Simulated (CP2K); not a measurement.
# TiClO (Pmmn) in CP2K: notebook

Aim: see how the results for TiClO move with the level of theory and the settings. Levels: PBE, PBE+D2, PBE+D3, PBE+D3(BJ), PBE+D4. Tasks: single point.

Program: CP2K 2026.2. These are calculated values, not measurements. Logs are shortened: lines on timing, memory, paths and dates and some standing lists are left out, and cuts for length are marked.

### 1 The structure

The structure is orthorhombic, space group Pmmn (No. 59). Conventional cell: a = 3.380 Å, b = 3.790 Å, c = 8.030 Å, α = 90.00°, β = 90.00°, γ = 90.00°. Cl (site symmetry mm2) is surrounded by 2 Ti at 2.32 Å. 

### 2 Single point, PBE

Contents of ticlo_scf.inp:

```
&GLOBAL
  PROJECT ticlo_scf
  RUN_TYPE ENERGY_FORCE
  PRINT_LEVEL LOW
&END GLOBAL
&FORCE_EVAL
  METHOD QS
  STRESS_TENSOR ANALYTICAL
  &DFT
    BASIS_SET_FILE_NAME BASIS_MOLOPT_UZH
    POTENTIAL_FILE_NAME POTENTIAL_UZH
    &MGRID
      CUTOFF 600
      REL_CUTOFF 60
      NGRIDS 5
    &END MGRID
    &QS
      METHOD GPW
      EPS_DEFAULT 1.0E-10
    &END QS
    &KPOINTS
      SCHEME MONKHORST-PACK 8 7 4
      GAMMA_CENTERED T
      SYMMETRY T
      SYMMETRY_BACKEND SPGLIB
    &END KPOINTS
    &SCF
      SCF_GUESS ATOMIC
      EPS_SCF 1.0E-6
      MAX_SCF 100
      ADDED_MOS 24
      CHOLESKY OFF
      EPS_EIGVAL 1.0E-7
      &DIAGONALIZATION ON
        ALGORITHM STANDARD
      &END DIAGONALIZATION
      &MIXING ON
        METHOD BROYDEN_MIXING
        ALPHA 0.4
        BETA 1.5
        NBUFFER 8
      &END MIXING
      &SMEAR ON
        METHOD FERMI_DIRAC
        ELECTRONIC_TEMPERATURE 580.23
      &END SMEAR
    &END SCF
    &XC
      &XC_FUNCTIONAL
        &GGA_X_PBE
        &END GGA_X_PBE
        &GGA_C_PBE
        &END GGA_C_PBE
      &END XC_FUNCTIONAL
    &END XC
    &PRINT
      &KPOINTS ON
      &END KPOINTS
      &MULLIKEN ON
      &END MULLIKEN
      &MO ON
        ENERGIES T
        OCCUPATION_NUMBERS T
        &EACH
          QS_SCF 0
        &END EACH
        ADD_LAST NUMERIC
      &END MO
    &END PRINT
  &END DFT
  &SUBSYS
    &CELL
      ABC 3.3800000000 3.7900000000 8.0300000000
      ALPHA_BETA_GAMMA 90.0000000000 90.0000000000 90.0000000000
      PERIODIC XYZ
    &END CELL
    &COORD
      SCALED
      Ti  0.5000000000 0.0000000000 0.8780000000
      Ti  0.0000000000 0.5000000000 0.1220000000
      Cl  0.0000000000 0.0000000000 0.6800000000
      Cl  0.5000000000 0.5000000000 0.3200000000
      O   0.0000000000 0.0000000000 0.0650000000
      O   0.5000000000 0.5000000000 0.9350000000
    &END COORD
    &KIND Ti
      BASIS_SET DZVP-MOLOPT-PBE-GTH-q12
      POTENTIAL GTH-PBE-q12
    &END KIND
    &KIND Cl
      BASIS_SET DZVP-MOLOPT-PBE-GTH-q7
      POTENTIAL GTH-PBE-q7
    &END KIND
    &KIND O
      BASIS_SET DZVP-MOLOPT-PBE-GTH-q6
      POTENTIAL GTH-PBE-q6
    &END KIND
    &PRINT
      &ATOMIC_COORDINATES ON
      &END ATOMIC_COORDINATES
      &CELL ON
      &END CELL
    &END PRINT
  &END SUBSYS
  &PRINT
    &FORCES ON
    &END FORCES
    &STRESS_TENSOR ON
    &END STRESS_TENSOR
  &END PRINT
&END FORCE_EVAL
```

Potentials or basis: POTENTIAL_UZH Ti GTH-PBE-q12, Cl GTH-PBE-q7, O GTH-PBE-q6; DZVP-MOLOPT-PBE-GTH basis.

Started as:

```
> OMP_NUM_THREADS=1 cp2k.psmp -i ticlo_scf.inp -o ticlo_scf.out
```

ticlo_scf.out:

```text

 CP2K| version string:                                       CP2K version 2026.2
 CP2K| Input file name                                             ticlo_scf.inp

 GLOBAL| Force Environment number                                              1
 GLOBAL| Basis set file name                                    BASIS_MOLOPT_UZH
 GLOBAL| Potential file name                                       POTENTIAL_UZH
 GLOBAL| MM Potential file name                                     MM_POTENTIAL
 GLOBAL| Coordinate file name                                      __STD_INPUT__
 GLOBAL| Method name                                                        CP2K
 GLOBAL| Project name                                                  ticlo_scf
 GLOBAL| Run type                                                   ENERGY_FORCE
 GLOBAL| FFT library                                                       FFTW3
[... 6 lines left out ...]
 GLOBAL| Total number of message passing processes                             1
 GLOBAL| Number of threads for this process                                    1
 GLOBAL| CPU model name                                                  UNKNOWN

 CELL| Volume [angstrom^3]:                                           102.865906
 CELL| Vector a [angstrom]:       3.380     0.000     0.000   |a| =     3.380000
 CELL| Vector b [angstrom]:       0.000     3.790     0.000   |b| =     3.790000
 CELL| Vector c [angstrom]:       0.000     0.000     8.030   |c| =     8.030000
 CELL| Angle (b,c), alpha [degree]:                                    90.000000
 CELL| Angle (a,c), beta  [degree]:                                    90.000000
 CELL| Angle (a,b), gamma [degree]:                                    90.000000
 CELL| Numerically orthorhombic:                                             YES
 CELL| Periodicity                                                           XYZ

 CELL_REF| Volume [angstrom^3]:                                       102.865906
 CELL_REF| Vector a [angstrom     3.380     0.000     0.000   |a| =     3.380000
 CELL_REF| Vector b [angstrom     0.000     3.790     0.000   |b| =     3.790000
 CELL_REF| Vector c [angstrom     0.000     0.000     8.030   |c| =     8.030000
 CELL_REF| Angle (b,c), alpha [degree]:                                90.000000
 CELL_REF| Angle (a,c), beta  [degree]:                                90.000000
 CELL_REF| Angle (a,b), gamma [degree]:                                90.000000
 CELL_REF| Numerically orthorhombic:                                         YES
 CELL_REF| Periodicity                                                       XYZ

[... 8 lines left out ...]
 TOTAL NUMBERS AND MAXIMUM NUMBERS

  Total number of            - Atomic kinds:                                   3
                             - Atoms:                                          6
                             - Shell sets:                                     6
                             - Shells:                                        36
                             - Primitive Cartesian functions:                 30
                             - Cartesian basis functions:                    118
                             - Spherical basis functions:                    104

  Maximum angular momentum of- Orbital basis functions:                        3
                             - Local part of the GTH pseudopotential:          2
                             - Non-local part of the GTH pseudopotential:      3

 MODULE QUICKSTEP: ATOMIC COORDINATES IN ANGSTROM

   Atom Kind Element         X             Y             Z       Z(eff)     Mass
      1    1 Ti   22      1.690000      0.000000      7.050340  12.0000  47.8670
      2    1 Ti   22      0.000000      1.895000      0.979660  12.0000  47.8670
      3    2 Cl   17      0.000000      0.000000      5.460400   7.0000  35.4530
      4    2 Cl   17      1.690000      1.895000      2.569600   7.0000  35.4530
      5    3 O     8      0.000000      0.000000      0.521950   6.0000  15.9994
      6    3 O     8      1.690000      1.895000      7.508050   6.0000  15.9994

 SCF PARAMETERS         Density guess:                                    ATOMIC
                        --------------------------------------------------------
                        max_scf:                                             100
[... 7 lines left out ...]
                        --------------------------------------------------------
                        level_shift [a.u.]:                             0.000000
                        added MOs                                        24    0
                        --------------------------------------------------------
                        Mixing method:                            BROYDEN_MIXING
[... 11 lines left out ...]
 *******************************************************************************
 BRILLOUIN| K-point scheme                                        Monkhorst-Pack
 BRILLOUIN| K-Point grid                                             8    7    4
 BRILLOUIN| Gamma-centered k-point mesh                                     ON
 BRILLOUIN| K-point symmetry accuracy                               0.100000E-05
 BRILLOUIN| K-Point point group symmetrization                                ON
 BRILLOUIN| Symmetry backend                                             SPGLIB
 BRILLOUIN| Symmetry reduction method                                    SPGLIB
 BRILLOUIN| Wavefunction type                                            COMPLEX
 BRILLOUIN| List of Kpoints [2 Pi/Bohr]                                       60
 BRILLOUIN| Number           Weight            X              Y              Z
 BRILLOUIN|     1           0.03571       -0.37500       -0.42857       -0.25000
 BRILLOUIN|     2           0.01786       -0.37500       -0.42857        0.00000
 BRILLOUIN|     3           0.01786       -0.37500       -0.42857        0.50000
 BRILLOUIN|     4           0.03571       -0.37500       -0.28571       -0.25000
 BRILLOUIN|     5           0.01786       -0.37500       -0.28571        0.00000
 BRILLOUIN|     6           0.01786       -0.37500       -0.28571        0.50000
[... 32 lines left out ...]
 BRILLOUIN|    39           0.00893        0.00000       -0.42857        0.50000
 BRILLOUIN|    40           0.01786        0.00000       -0.28571       -0.25000
 [... further k-points ...]
 *******************************************************************************

 Extrapolation method: initial_guess

 Number of electrons:                                                         50
 Number of occupied orbitals:                                                 25
 Number of molecular orbitals:                                                49

 Number of orbital functions:                                                104
 Number of independent orbital functions:                                    104

 SCF WAVEFUNCTION OPTIMIZATION

  Step     Update method      Time    Convergence         Total energy    Change
  ------------------------------------------------------------------------------
     1 NoMix/Diag. 0.40E+00    2.3     1.07298305      -179.0060922214 -1.79E+02
     2 Broy./Diag. 0.40E+00    2.3     0.12015064      -176.5511606069  2.45E+00
     3 Broy./Diag. 0.40E+00    2.3     0.06359206      -177.9039078257 -1.35E+00
     4 Broy./Diag. 0.40E+00    2.3     0.02063621      -178.1235447895 -2.20E-01
     5 Broy./Diag. 0.40E+00    2.3     0.02722741      -178.2152076248 -9.17E-02
     6 Broy./Diag. 0.40E+00    2.3     0.01472424      -178.3772654031 -1.62E-01
     7 Broy./Diag. 0.40E+00    2.4     0.00547791      -178.4288917731 -5.16E-02
     8 Broy./Diag. 0.40E+00    2.5     0.00557184      -178.4835577229 -5.47E-02
     9 Broy./Diag. 0.40E+00    2.5     0.00201731      -178.4881967623 -4.64E-03
    10 Broy./Diag. 0.40E+00    2.5     0.00414953      -178.4855174752  2.68E-03
    11 Broy./Diag. 0.40E+00    2.4     0.00286881      -178.4818131555  3.70E-03
    12 Broy./Diag. 0.40E+00    2.4     0.00034964      -178.4810276476  7.86E-04
    13 Broy./Diag. 0.40E+00    2.5     0.00004322      -178.4809074035  1.20E-04
    14 Broy./Diag. 0.40E+00    2.3     0.00007757      -178.4808870692  2.03E-05
    15 Broy./Diag. 0.40E+00    2.3     0.00001121      -178.4807413354  1.46E-04
    16 Broy./Diag. 0.40E+00    2.3     0.00001266      -178.4807154009  2.59E-05
    17 Broy./Diag. 0.40E+00    2.3     0.00000831      -178.4807117883  3.61E-06
    18 Broy./Diag. 0.40E+00    2.3     0.00000208      -178.4807115665  2.22E-07
    19 Broy./Diag. 0.40E+00    2.3     0.00000133      -178.4807047743  6.79E-06
    20 Broy./Diag. 0.40E+00    2.3     0.00000051      -178.4807060070 -1.23E-06

  *** SCF run converged in    20 steps ***

  Electronic density on regular grids:        -49.9999999996        0.0000000004
  Core density on regular grids:               49.9999999976       -0.0000000024
  Total charge density on r-space grids:       -0.0000000020
  Total charge density g-space grids:          -0.0000000020

  Overlap energy of the core charge distribution:               0.00000000000040
  Self energy of the core charge distribution:               -363.73888459757814
  Core Hamiltonian energy:                                     93.54115624574413
  Hartree energy:                                             119.32740152518738
  Exchange-correlation energy:                                -27.60862608218354
  Electronic entropic energy:                                  -0.00175309893001
  Fermi energy:                                                 0.24415093354108

  Total energy:                                              -178.48070600698856
  Total energy (extrapolated to T->0):                       -178.47982945752355

 MO| EIGENVALUES AND OCCUPATION NUMBERS FOR K POINT 1
 MO|
 MO|  Index      Eigenvalue [a.u.]        Eigenvalue [eV]             Occupation
 MO|      1              -1.905299             -51.845822               2.000000
 MO|      2              -1.905206             -51.843283               2.000000
 MO|      3              -1.044695             -28.427583               2.000000
 MO|      4              -1.044490             -28.422024               2.000000
 MO|      5              -1.033082             -28.111603               2.000000
 MO|      6              -1.032669             -28.100347               2.000000
[... 756 lines left out ...]
 MO|     48               0.758435              20.638063               0.000000
 MO|     49               0.769382              20.935946               0.000000
 MO| Sum:                                                              48.693645
 MO| E(Fermi):            0.244151 a.u.          6.643685 eV

 [... the levels of further k-points ...]

 !-----------------------------------------------------------------------------!
                     Mulliken Population Analysis

 #  Atom  Element  Kind  Atomic population                           Net charge
       1     Ti       1         11.247151                              0.752849
       2     Ti       1         11.247150                              0.752850
       3     Cl       2          7.112049                             -0.112049
       4     Cl       2          7.112049                             -0.112049
       5     O        3          6.640800                             -0.640800
       6     O        3          6.640801                             -0.640801
 # Total charge                             50.000000                  0.000000

 !-----------------------------------------------------------------------------!

 ENERGY| Total FORCE_EVAL ( QS ) energy [hartree]           -178.480717366644058

 FORCES| Atomic forces [hartree/bohr]
 FORCES|   Atom     x               y               z               |f|
 FORCES|      1 -1.17695908E-09  1.10657678E-09  3.11482964E-02   3.11482964E-02
 FORCES|      2  1.17716078E-09  1.10589000E-09 -3.11482464E-02   3.11482464E-02
 FORCES|      3  2.39195474E-11  2.05248805E-11 -2.66947350E-02   2.66947350E-02
 FORCES|      4 -2.14636242E-11  2.07422866E-11  2.66947582E-02   2.66947582E-02
 FORCES|      5  9.64605934E-11  2.04998832E-10 -3.48156257E-03   3.48156257E-03
 FORCES|      6 -9.30371011E-11  2.05120433E-10  3.48148902E-03   3.48148902E-03
 FORCES| Sum     6.08110943E-12  2.66385320E-09 -3.27274496E-10
 FORCES| Total atomic force                                       2.68388887E-09

 STRESS| Analytical stress tensor [bar]
 STRESS|                        x                   y                   z
 STRESS|      x       -3.56972807072E+03   2.59342086102E-06  -1.23175721319E-04
 STRESS|      y        2.59342086102E-06   1.77374963136E+04  -3.87679648970E-07
 STRESS|      z       -1.23175721319E-04  -3.87679648970E-07   6.44029856964E+04
 STRESS| 1/3 Trace                                             2.61902513131E+04
 STRESS| Determinant                                          -4.07787072751E+12

 STRESS| Eigenvectors and eigenvalues of the analytical stress tensor [bar]
 STRESS|                        1                   2                   3
 STRESS| Eigenvalues  -3.56972807072E+03   1.77374963136E+04   6.44029856964E+04
 STRESS|      x           1.000000000000      0.000000000122     -0.000000001812
 STRESS|      y          -0.000000000122      1.000000000000     -0.000000000008
 STRESS|      z           0.000000001812      0.000000000008      1.000000000000
```

Wall time 53 s (1 thread of Arm Neoverse V2, shared host); peak memory 0.5 GiB.

What came out:

```
Free energy            : -4856.7073 eV
Pressure               : 2.6 GPa
Largest force          : 1.602 eV/Å
Band gap on the k mesh : none (metal or under the smearing width)
Mulliken charges       : Ti +0.75; Cl -0.11; O -0.64 e
```

Forces on the atoms (eV/Å):
```
Ti   0.000  0.000  1.602
Ti   0.000  0.000 -1.602
Cl   0.000  0.000 -1.373
Cl   0.000  0.000  1.373
O    0.000  0.000 -0.179
O    0.000  0.000  0.179
```

Caveat: Mulliken charges move with the basis; the cell's inner coordinates are idealised or old, which leaves forces on the atoms; this functional lacks dispersion, which binds the layers, so the pressure and a relaxed spacing across them are unreliable; the basis of atomic orbitals isn't converged, which shifts pressures, moduli and gaps; semilocal functionals often make such compounds metallic where correlation or magnetic order opens a gap, which also shifts bond lengths.

### 3 Single point, PBE+D2

ticlo_scf.inp, as its differences from that of step 2:

```diff
@@ -54,2 +54,10 @@
       &END XC_FUNCTIONAL
+      &VDW_POTENTIAL
+        POTENTIAL_TYPE PAIR_POTENTIAL
+        &PAIR_POTENTIAL
+          TYPE DFTD2
+          REFERENCE_FUNCTIONAL PBE
+          R_CUTOFF 20
+        &END PAIR_POTENTIAL
+      &END VDW_POTENTIAL
     &END XC
```

Potentials or basis: POTENTIAL_UZH Ti GTH-PBE-q12, Cl GTH-PBE-q7, O GTH-PBE-q6; DZVP-MOLOPT-PBE-GTH basis.

Started as:

```
> OMP_NUM_THREADS=1 cp2k.psmp -i ticlo_scf.inp -o ticlo_scf.out
```

Run time: 52 s. Hardware: 1 thread of Arm Neoverse V2, shared host; peak memory 0.51 GiB.

It converged, with:

```yaml
Free_energy: -4857.7513 eV
Pressure: 0.9 GPa
Largest_force: 1.564 eV/Å
Band_gap_on_the_k_mesh: none (metal or under the smearing width)
Mulliken_charges: Ti +0.75; Cl -0.11; O -0.64 e
```

Forces in eV/Å, atoms in the order of the input:
```
Ti   0.000  0.000  1.564
Ti   0.000  0.000 -1.564
Cl   0.000  0.000 -1.356
Cl   0.000  0.000  1.356
O    0.000  0.000 -0.137
O    0.000  0.000  0.137
```

Stress tensor (GPa, compression positive):
```
-1.92  0.00  0.00
 0.00 -0.40  0.00
 0.00  0.00  5.12
```

Levels at points of the mesh, in eV from the Fermi level:
| k point | band 22 | band 23 | band 24 | band 25 | band 26 | band 27 | band 28 | band 29 |
| --- | --- | --- | --- | --- | --- | --- | --- | --- |
| (0.00, 0.00, 0.00) | -4.35 | -4.20 | -3.82 | -0.56 | -0.40 | -0.15 | 0.44 | 1.31 |
| (0.00, 0.00, 0.50) | -4.40 | -4.39 | -3.86 | -0.54 | -0.40 | -0.17 | 0.44 | 1.27 |
| (0.50, 0.00, 0.00) | -4.47 | -4.22 | -4.22 | 0.07 | 0.07 | 0.64 | 0.64 | 0.83 |
| (0.50, 0.00, 0.50) | -4.53 | -4.22 | -4.22 | 0.08 | 0.08 | 0.64 | 0.64 | 0.82 |

Caveat: Mulliken charges move with the basis; the cell's inner coordinates are idealised or old, which leaves forces on the atoms; the basis of atomic orbitals isn't converged, which shifts pressures, moduli and gaps; semilocal functionals often make such compounds metallic where correlation or magnetic order opens a gap, which also shifts bond lengths.

### 4 Single point, PBE+D3

ticlo_scf.inp, as its differences from that of step 3:

```diff
@@ -57,4 +57,5 @@
         &PAIR_POTENTIAL
-          TYPE DFTD2
+          TYPE DFTD3
           REFERENCE_FUNCTIONAL PBE
+          PARAMETER_FILE_NAME dftd3.dat
           R_CUTOFF 20
```

Started as:

```
> OMP_NUM_THREADS=1 cp2k.psmp -i ticlo_scf.inp -o ticlo_scf.out
```

Run time: 52 s. Hardware: 1 thread of Arm Neoverse V2, shared host; peak memory 0.52 GiB.

It converged, with:

```yaml
Free_energy: -4857.7248 eV
Pressure: 1.0 GPa
Largest_force: 1.566 eV/Å
Band_gap_on_the_k_mesh: none (metal or under the smearing width)
Mulliken_charges: Ti +0.75; Cl -0.11; O -0.64 e
```

Forces on the atoms (eV/Å):
```
Ti   0.000  0.000  1.566
Ti   0.000  0.000 -1.566
Cl   0.000  0.000 -1.366
Cl   0.000  0.000  1.366
O    0.000  0.000 -0.171
O    0.000  0.000  0.171
```

Stress tensor (GPa, compression positive):
```
-2.00  0.00  0.00
 0.00  0.10  0.00
 0.00  0.00  4.83
```

Levels at points of the mesh, in eV from the Fermi level:
| k point | band 23 | band 24 | band 25 | band 26 | band 27 | band 28 |
| --- | --- | --- | --- | --- | --- | --- |
| (0.00, 0.00, 0.00) | -4.20 | -3.82 | -0.56 | -0.40 | -0.15 | 0.44 |
| (0.00, 0.00, 0.50) | -4.39 | -3.86 | -0.54 | -0.40 | -0.17 | 0.44 |
| (0.50, 0.00, 0.00) | -4.22 | -4.22 | 0.07 | 0.07 | 0.64 | 0.64 |
| (0.50, 0.00, 0.50) | -4.22 | -4.22 | 0.08 | 0.08 | 0.64 | 0.64 |

Caveat: Mulliken charges move with the basis; the cell's inner coordinates are idealised or old, which leaves forces on the atoms; the basis of atomic orbitals isn't converged, which shifts pressures, moduli and gaps; semilocal functionals often make such compounds metallic where correlation or magnetic order opens a gap, which also shifts bond lengths.

(Continued in part 2 of 2.)
